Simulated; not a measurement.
# SbH2+ (triplet): one geometry, many settings at angle H2–Sb1–H3 = 91.1°

What do other methods and options give for SbH2+ (triplet) at this geometry, and how long do they take?

Method: the settings change from run to run; program: unnamed code, Gaussian basis.

16 further runs of the same task are left out: 12 that didn't finish, 4 set aside as unsound or not needed.

**1. The geometry**

The geometry derives from a PBE0/def2-TZVP stationary point (not a proven minimum). One angle is set to the value named; bond lengths are kept. No spin-orbit coupling is included. Elements past krypton take def2 core potentials.

3 atoms, charge 1, spin multiplicity 3.

Atoms are counted from 1 here; the program's logs count them from 0.

Bond lengths: Sb1–H2 1.691 Å, Sb1–H3 1.691 Å. Angles: H2–Sb1–H3 91.1°.

**2. CASSCF(4,3)/def2-SVP**

in.yaml reads:

```yaml
crystal:
  periodic: [false, false, false]
  atoms:
    - {symbol: Sb, position_ang: [0.000000, -0.019283, 0.000000]}
    - {symbol: H, position_ang: [0.000000, 1.164716, -1.206951]}
    - {symbol: H, position_ang: [0.000000, 1.164716, 1.206951]}
basis:
  gaussian: {orbitals: def2-SVP}
total_charge: 1
magnetization: {spin_polarized: false, initial_magnetization: 2}
correlation: {active_space: {window: {electrons: 4, orbitals: 3}, states: [{multiplicity: 3, weights: [1, 1]}], root: 0}}
output: {forces: true}
```

Launch:

```sh
$ dft run in.yaml --threads 1 --pin off --events-out ev --progress --plain --max-ram 2393MiB
```

Standard output:

```text
Functional definition: HF
  name "HF"
  cite "Fock, Z. Phys. 61, 126 (1930) doi:10.1007/BF01340294"
  parent pbe
  exchange = exact_x
  correlation = 0
769 factors; integrals over basis functions are off by at most 1.6e-7 eV
mean field evaluation 1: about -6531.6448 eV, gradient 7.2e0 eV
mean field evaluation 2: about -6531.6782 eV, gradient 7.2e0 eV
mean field evaluation 4: about -6532.1011 eV, gradient 7.8e-1 eV
mean field evaluation 8: about -6532.1105 eV, gradient 3.9e-3 eV
mean field -6532.11045442 eV, -240.0506315766 hartree, gradient 2.0e-6 eV, S^2 2.000000; 0 other end points of the search recorded, 0 dependent functions left out
reference -6532.11045442 eV, -240.0506315766 hartree; 13, 11 occupied and 23, 25 virtual orbitals, 769 factors
state -6531.91305435 eV, -240.0433772577 hartree
state -6529.41896552 eV, -239.9517211837 hartree
the calculation of the forces begins
Total energy: -6531.91305435 eV, -240.0433772577 hartree
Atom 0 at     0.000000    -0.019283     0.000000 Å, force     0.000000     1.779523     0.000000 eV/Å
Atom 1 at     0.000000     1.164716    -1.206951 Å, force     0.000000    -0.889761    -0.732848 eV/Å
Atom 2 at     0.000000     1.164716     1.206951 Å, force    -0.000000    -0.889761     0.732848 eV/Å
Dipole moment:    -0.000000     0.000998    -0.000000 e Å
```

It took 1 s on 1 thread of Arm Neoverse V1, shared host.

From the report: 9 determinants; active occupations (of the averaged states) 1.50, 1.50, 1.00.

**3. MP2 on ROHF/def2-SVP**

in.yaml reads:

```yaml
crystal:
  periodic: [false, false, false]
  atoms:
    - {symbol: Sb, position_ang: [0.000000, -0.019283, 0.000000]}
    - {symbol: H, position_ang: [0.000000, 1.164716, -1.206951]}
    - {symbol: H, position_ang: [0.000000, 1.164716, 1.206951]}
basis:
  gaussian: {orbitals: def2-SVP, point_charges: [{charge: -1.00, position_ang: [3.375, 0.778, -0.724]}]}
total_charge: 1
magnetization: {spin_polarized: false, initial_magnetization: 2}
correlation: {method: mp2, electrons: valence}
scf: {lower_state_search: light}
```

Same command.

Standard output:

```text
Functional definition: HF
  name "HF"
  cite "Fock, Z. Phys. 61, 126 (1930) doi:10.1007/BF01340294"
  parent pbe
  exchange = exact_x
  correlation = 0
436 factors; integrals over basis functions are off by at most 5.4e-4 eV
mean field evaluation 1: about -6535.7123 eV, gradient 7.3e0 eV
mean field evaluation 2: about -6535.7452 eV, gradient 7.2e0 eV
mean field evaluation 4: about -6536.1818 eV, gradient 7.9e-1 eV
mean field evaluation 8: about -6536.1915 eV, gradient 3.8e-3 eV
mean field -6536.19146849 eV, -240.2006060773 hartree, gradient 2.1e-6 eV, S^2 2.000000; 0 other end points of the search recorded, 0 dependent functions left out
mean field evaluation 16: about -6536.2569 eV, gradient 6.4e-1 eV
4 core orbitals not correlated: weight in the atoms' cores, before any rotation towards them, 1.000 or more for the frozen orbitals, at most 0.000 for the correlated occupied ones
reference -6536.19146849 eV, -240.2006060773 hartree; 9, 7 occupied and 23, 25 virtual orbitals, 436 factors
second order -2.40628328 eV of doubles, -0.05142885 eV of singles
Total energy: -6538.64918062 eV, -240.2909253322 hartree
```

Wall time 0.42 s (1 thread of Arm Neoverse V1, shared host).

**4. NEVPT4(SD)(4,3)/def2-SVP**

in.yaml reads:

```yaml
crystal:
  periodic: [false, false, false]
  atoms:
    - {symbol: Sb, position_ang: [0.000000, -0.019283, 0.000000]}
    - {symbol: H, position_ang: [0.000000, 1.164716, -1.206951]}
    - {symbol: H, position_ang: [0.000000, 1.164716, 1.206951]}
basis:
  gaussian: {orbitals: def2-SVP, point_charges: [{charge: 1.00, position_ang: [2.972, 0.704, 0.043]}]}
total_charge: 1
magnetization: {spin_polarized: false, initial_magnetization: 2}
correlation: {method: fic_nevpt4_sd, electrons: outside_noble_gas, active_space: {window: {electrons: 4, orbitals: 3}}}
```

Same command.

Standard output:

```text
Functional definition: HF
  name "HF"
  cite "Fock, Z. Phys. 61, 126 (1930) doi:10.1007/BF01340294"
  parent pbe
  exchange = exact_x
  correlation = 0
436 factors; integrals over basis functions are off by at most 5.4e-4 eV
mean field evaluation 1: about -6527.4677 eV, gradient 7.6e0 eV
mean field evaluation 2: about -6527.5108 eV, gradient 7.6e0 eV
mean field evaluation 4: about -6527.9340 eV, gradient 7.7e-1 eV
mean field evaluation 8: about -6527.9427 eV, gradient 3.7e-3 eV
mean field -6527.94270898 eV, -239.8974697567 hartree, gradient 1.8e-6 eV, S^2 2.000000; 0 other end points of the search recorded, 0 dependent functions left out
reference -6527.94270898 eV, -239.8974697567 hartree; 13, 11 occupied and 23, 25 virtual orbitals, 436 factors
state -6527.94270898 eV, -239.8974697567 hartree
state -6527.94270898 eV, -239.8974697567 hartree; corrected -6530.36230093 eV, -239.9863881206 hartree
WARN: 1 active orbitals are nearly empty or full. The corrections depend on them more than the energy does, and are more stable in an active space without them
Total energy: -6530.36230093 eV, -239.9863881206 hartree
```

Wall time 0.57 s (1 thread of Arm Neoverse V1, shared host).

From the report: 9 determinants; active occupations 2.00, 1.00, 1.00. The report marks this result as in doubt.

**5. MP2 on UHF/def2-SVP**

in.yaml reads:

```yaml
crystal:
  periodic: [false, false, false]
  atoms:
    - {symbol: Sb, position_ang: [0.000000, -0.019283, 0.000000]}
    - {symbol: H, position_ang: [0.000000, 1.164716, -1.206951]}
    - {symbol: H, position_ang: [0.000000, 1.164716, 1.206951]}
basis:
  gaussian: {orbitals: def2-SVP}
total_charge: 1
magnetization: {spin_polarized: true, initial_magnetization: 2}
correlation: {method: mp2, electrons: outside_noble_gas}
scf: {lower_state_search: off}
```

The command is unchanged.

Standard output, shortened:

```text
Functional definition: HF
  name "HF"
  cite "Fock, Z. Phys. 61, 126 (1930) doi:10.1007/BF01340294"
  parent pbe
[...]
436 factors; integrals over basis functions are off by at most 5.4e-4 eV
[...]
mean field -6532.18570443 eV, -240.0533969634 hartree, gradient 2.7e-6 eV, S^2 2.006565; 0 other end points of the search recorded, 0 dependent functions left out
9 core orbitals not correlated: weight in the atoms' cores, before any rotation towards them, 0.999 or more for the frozen orbitals, at most 0.000 for the correlated occupied ones
reference -6532.18570443 eV, -240.0533969634 hartree; 4, 2 occupied and 23, 25 virtual orbitals, 436 factors
second order -1.82020350 eV of doubles, -0.00000000 eV of singles
Total energy: -6534.00590794 eV, -240.1202882084 hartree
Checks for a lower state left out: stability, starts, cluster_reference, orbital_swaps, neighbouring_geometries, increment
```

Run time: 0.3 s. Hardware: 1 thread of Arm Neoverse V1, shared host.

From the report: ⟨S²⟩ of the determinant 2.007 (pure triplet: 2.00).

**6. BCCD on ROHF/def2-SVP**

in.yaml, as its differences from that of step 5:

```diff
@@ -9,4 +9,4 @@
 total_charge: 1
-magnetization: {spin_polarized: true, initial_magnetization: 2}
-correlation: {method: mp2, electrons: outside_noble_gas}
-scf: {lower_state_search: off}
+magnetization: {spin_polarized: false, initial_magnetization: 2}
+correlation: {method: bccd, electrons: outside_noble_gas}
+accuracy: high
```

The command is unchanged.

Standard output, shortened:

```text
Functional definition: HF
  name "HF"
  cite "Fock, Z. Phys. 61, 126 (1930) doi:10.1007/BF01340294"
  parent pbe
[...]
834 factors; integrals over basis functions are off by at most 2.8e-9 eV
[...]
mean field -6532.11045442 eV, -240.0506315765 hartree, gradient 1.9e-8 eV, S^2 2.000000; 1 other end points of the search recorded, 0 dependent functions left out
determinant -6532.11045442 eV, -240.0506315765 hartree, with singles and doubles -6534.56998967 eV, -240.1410178297 hartree
determinant -6529.59182887 eV, -239.9580737947 hartree, with singles and doubles -6532.45110675 eV, -240.0631503187 hartree
9 core orbitals not correlated: weight in the atoms' cores, before any rotation towards them, 0.999 or more for the frozen orbitals, at most 0.000 for the correlated occupied ones
reference -6532.11045442 eV, -240.0506315765 hartree; 4, 2 occupied and 23, 25 virtual orbitals, 834 factors
second order -1.84423523 eV of doubles, -0.03433589 eV of singles
cycle   1  -2.45890609 eV  change    6.3e-4 eV  update   3.7e-3
[...]
cycle  18  -2.45808394 eV  change   4.6e-11 eV  update  3.4e-10
Total energy: -6534.56853836 eV, -240.1409644950 hartree
```

Run time: 1.7 s. Hardware: 1 thread of Arm Neoverse V1, shared host.

From the report: correlation -2.4581 eV; largest double amplitude 0.06.

**7. CCSDT/def2-mTZVP**

in.yaml, as its differences from that of step 6:

```diff
@@ -7,6 +7,7 @@
 basis:
-  gaussian: {orbitals: def2-SVP}
+  gaussian: {orbitals: def2-mTZVP}
 total_charge: 1
 magnetization: {spin_polarized: false, initial_magnetization: 2}
-correlation: {method: bccd, electrons: outside_noble_gas}
-accuracy: high
+hamiltonian: {xc: {name: PBE0}}
+correlation: {method: ccsdt, electrons: outside_noble_gas}
+scf: {lower_state_search: off}
```

Launched as before.

Standard output, shortened:

```text
Functional definition: PBE0
  name "PBE0"
  cite "Adamo & Barone, J. Chem. Phys. 110, 6158 (1999) doi:10.1063/1.478522"
  cite "Perdew, Burke & Ernzerhof, Phys. Rev. Lett. 77, 3865 (1996) doi:10.1103/PhysRevLett.77.3865"
  parent pbe
[...]
845 factors; integrals over basis functions are off by at most 1.4e-7 eV
[...]
mean field -6558.90272668 eV, -241.0352294217 hartree, gradient 2.9e-6 eV, S^2 2.000000; 0 other end points of the search recorded, 0 dependent functions left out
9 core orbitals not correlated: weight in the atoms' cores, before any rotation towards them, 0.999 or more for the frozen orbitals, at most 0.000 for the correlated occupied ones
reference -6531.78028254 eV, -240.0384979836 hartree; 4, 2 occupied and 29, 31 virtual orbitals, 845 factors
second order -1.80541727 eV of doubles, -0.18721082 eV of singles
cycle   1  -2.33111899 eV  change   -3.4e-1 eV  update   5.7e-2
[...]
cycle  14  -2.57868270 eV  change   -4.4e-7 eV  update   2.7e-7
Total energy: -6534.35896524 eV, -240.1332628250 hartree
Checks for a lower state left out: stability, starts, cluster_reference, orbital_swaps, neighbouring_geometries, increment
```

It took 3.3 s on 1 thread of Arm Neoverse V1, shared host.

From the report: correlation -2.5787 eV; T1 0.023; largest double amplitude 0.06. The orbitals are Kohn-Sham ones, so correlation energy and T1 don't compare with those on Hartree-Fock orbitals.

**8. CCSDT(Q)/B on UHF/def2-SVP**

in.yaml reads:

```yaml
crystal:
  periodic: [false, false, false]
  atoms:
    - {symbol: Sb, position_ang: [0.000000, -0.019283, 0.000000]}
    - {symbol: H, position_ang: [0.000000, 1.164716, -1.206951]}
    - {symbol: H, position_ang: [0.000000, 1.164716, 1.206951]}
basis:
  gaussian: {orbitals: def2-SVP, point_charges: [{charge: 1.00, position_ang: [4.580, -0.001, 0.428]}]}
total_charge: 1
magnetization: {spin_polarized: true, initial_magnetization: 2}
correlation: {method: ccsdt_q_b, electrons: outside_noble_gas}
accuracy: high
```

Same command.

Standard output, shortened:

```text
Functional definition: HF
  name "HF"
  cite "Fock, Z. Phys. 61, 126 (1930) doi:10.1007/BF01340294"
  parent pbe
[...]
834 factors; integrals over basis functions are off by at most 2.8e-9 eV
[...]
mean field -6529.18602436 eV, -239.9431607541 hartree, gradient 3.2e-8 eV, S^2 2.006835; 3 other end points of the search recorded, 0 dependent functions left out
determinant -6529.18602436 eV, -239.9431607541 hartree, with singles and doubles -6531.59183032 eV, -240.0315724922 hartree
determinant -6527.01030232 eV, -239.8632044439 hartree, with singles and doubles -6529.51453500 eV, -239.9552332974 hartree
9 core orbitals not correlated: weight in the atoms' cores, before any rotation towards them, 0.999 or more for the frozen orbitals, at most 0.000 for the correlated occupied ones
reference -6529.18602436 eV, -239.9431607541 hartree; 4, 2 occupied and 23, 25 virtual orbitals, 834 factors
second order -1.82238490 eV of doubles, -0.00000000 eV of singles
cycle   1  -2.21150464 eV  change   -3.9e-1 eV  update   5.8e-2
[...]
cycle  25  -2.47728342 eV  change   2.0e-10 eV  update  6.1e-10
perturbative correction -0.00079752 eV, -0.0000293085 hartree
Total energy: -6531.66410530 eV, -240.0342285490 hartree
```

Wall time 5.5 s (1 thread of Arm Neoverse V1, shared host).

From the report: ⟨S²⟩ of the determinant 2.007 (pure triplet: 2.00); correlation -2.4781 eV; T1 0.017; largest double amplitude 0.06.

**9. CCSD(T)/def2-SVP**

in.yaml reads:

```yaml
crystal:
  periodic: [false, false, false]
  atoms:
    - {symbol: Sb, position_ang: [0.000000, -0.019283, 0.000000]}
    - {symbol: H, position_ang: [0.000000, 1.164716, -1.206951]}
    - {symbol: H, position_ang: [0.000000, 1.164716, 1.206951]}
basis:
  gaussian: {orbitals: def2-SVP}
total_charge: 1
magnetization: {spin_polarized: true, initial_magnetization: 2}
hamiltonian: {xc: {name: PBE0}, pseudopotentials: {relativity: scalar}}
correlation: {method: ccsd_t, electrons: all}
output: {forces: true}
```

Launched as before.

Standard output, shortened:

```text
Functional definition: PBE0
  name "PBE0"
  cite "Adamo & Barone, J. Chem. Phys. 110, 6158 (1999) doi:10.1063/1.478522"
  cite "Perdew, Burke & Ernzerhof, Phys. Rev. Lett. 77, 3865 (1996) doi:10.1103/PhysRevLett.77.3865"
  parent pbe
[...]
436 factors; integrals over basis functions are off by at most 5.4e-4 eV
[...]
mean field -6558.91257024 eV, -241.0355911656 hartree, gradient 3.4e-6 eV, S^2 2.002177; 0 other end points of the search recorded, 0 dependent functions left out
reference -6531.91810442 eV, -240.0435628444 hartree; 13, 11 occupied and 23, 25 virtual orbitals, 436 factors
second order -2.96586409 eV of doubles, -0.17925952 eV of singles
cycle   1  -3.44387670 eV  change   -3.0e-1 eV  update   5.2e-2
[...]
cycle  11  -3.61466403 eV  change    3.9e-7 eV  update   9.2e-7
perturbative correction -0.08909942 eV, -0.0032743433 hartree
[...]
Total energy: -6535.62186788 eV, -240.1796736409 hartree
Relativity: scalar
Atom 0 at     0.000000    -0.019283     0.000000 Å, force     0.000000     1.135879    -0.000000 eV/Å
Atom 1 at     0.000000     1.164716    -1.206951 Å, force     0.000000    -0.567940    -0.815225 eV/Å
Atom 2 at     0.000000     1.164716     1.206951 Å, force     0.000000    -0.567940     0.815225 eV/Å
Dipole moment:    -0.000000     0.031550    -0.000000 e Å
```

Run time: 8 s. Hardware: 1 thread of Arm Neoverse V1, shared host.

From the report: ⟨S²⟩ of the determinant 2.002 (pure triplet: 2.00); correlation -3.7038 eV; T1 0.013; largest double amplitude 0.06. The orbitals are Kohn-Sham ones, so correlation energy and T1 don't compare with those on Hartree-Fock orbitals.

**10. CCSD(T)/def2-SVP**

in.yaml reads:

```yaml
crystal:
  periodic: [false, false, false]
  atoms:
    - {symbol: Sb, position_ang: [0.000000, -0.019283, 0.000000]}
    - {symbol: H, position_ang: [0.000000, 1.164716, -1.206951]}
    - {symbol: H, position_ang: [0.000000, 1.164716, 1.206951]}
basis:
  gaussian: {orbitals: def2-SVP}
total_charge: 1
magnetization: {spin_polarized: false, initial_magnetization: 2}
hamiltonian: {xc: {name: PBE}}
correlation: {method: ccsd_t, electrons: outside_noble_gas}
scf: {omitted_lower_state_checks: [cluster_reference]}
```

The command is unchanged.

Standard output, shortened:

```text
Functional definition: PBE
  name "PBE"
  cite "Perdew, Burke & Ernzerhof, Phys. Rev. Lett. 77, 3865 (1996) doi:10.1103/PhysRevLett.77.3865"
  parent pbe
[...]
436 factors; integrals over basis functions are off by at most 5.4e-4 eV
[...]
mean field -6558.49226953 eV, -241.0201453994 hartree, gradient 8.0e-6 eV, S^2 2.000000; 3 other end points of the search recorded, 0 dependent functions left out
9 core orbitals not correlated: weight in the atoms' cores, before any rotation towards them, 0.999 or more for the frozen orbitals, at most 0.000 for the correlated occupied ones
reference -6531.66420234 eV, -240.0342321150 hartree; 4, 2 occupied and 23, 25 virtual orbitals, 436 factors
second order -2.00523425 eV of doubles, -0.25473722 eV of singles
cycle   1  -2.62864466 eV  change   -3.7e-1 eV  update   5.0e-2
[...]
cycle  10  -2.78501601 eV  change   -2.6e-6 eV  update   3.0e-6
perturbative correction -0.05987255 eV, -0.0022002756 hartree
Total energy: -6534.50909090 eV, -240.1387798411 hartree
Checks for a lower state left out: cluster_reference
```

Wall time 2 s (1 thread of Arm Neoverse V1, shared host).

From the report: correlation -2.8449 eV; T1 0.035; largest double amplitude 0.06. The orbitals are Kohn-Sham ones, so correlation energy and T1 don't compare with those on Hartree-Fock orbitals.

**11. All runs side by side**

Where basis and cores are those of an earlier FCI/def2-SVP run (-6534.6420 eV), and the state is the same kind, the miss against it is given. † marks a result that the program doubts.

```
                                              level         correlated  functions  energy (eV)  from FCI (meV)    time
   CASSCF(4,3)/def2-SVP (lowest root of an average)                            36   -6531.9131                     1 s
       MP2 on ROHF/def2-SVP (beside a point charge)            valence         36   -6538.6492                  0.42 s
 NEVPT4(SD)(4,3)/def2-SVP (beside a point charge) †  outside noble gas         36   -6530.3623                  0.57 s
                                MP2 on UHF/def2-SVP  outside noble gas         36   -6534.0059           636.1   0.3 s
                              BCCD on ROHF/def2-SVP  outside noble gas         36   -6534.5685            73.5   1.7 s
                CCSDT/def2-mTZVP (on PBE0 orbitals)  outside noble gas         42   -6534.3590                   3.3 s
 CCSDT(Q)/B on UHF/def2-SVP (beside a point charge)  outside noble gas         36   -6531.6641                   5.5 s
CCSD(T)/def2-SVP (on PBE0 orbitals, relativity set)                all         36   -6535.6219                     8 s
                 CCSD(T)/def2-SVP (on PBE orbitals)  outside noble gas         36   -6534.5091           133.0     2 s
```

**12. What came out**

| quantity | value |
| --- | --- |
| runs | 9 |
| quickest | MP2 on UHF/def2-SVP, 0.3 s |
| slowest | CCSD(T)/def2-SVP (on PBE0 orbitals, relativity set), 8 s |

In words: Total energies in different bases, with other cores or another treatment of relativity can't be set against each other. CCSD(T)/def2-SVP (on PBE0 orbitals, relativity set) took 27 times as long as MP2 on UHF/def2-SVP; the jobs differ in more than the method. Among the correlated runs with a miss given, it spans +74 to +636 meV. Cores frozen from Kohn-Sham orbitals shift the total energy.
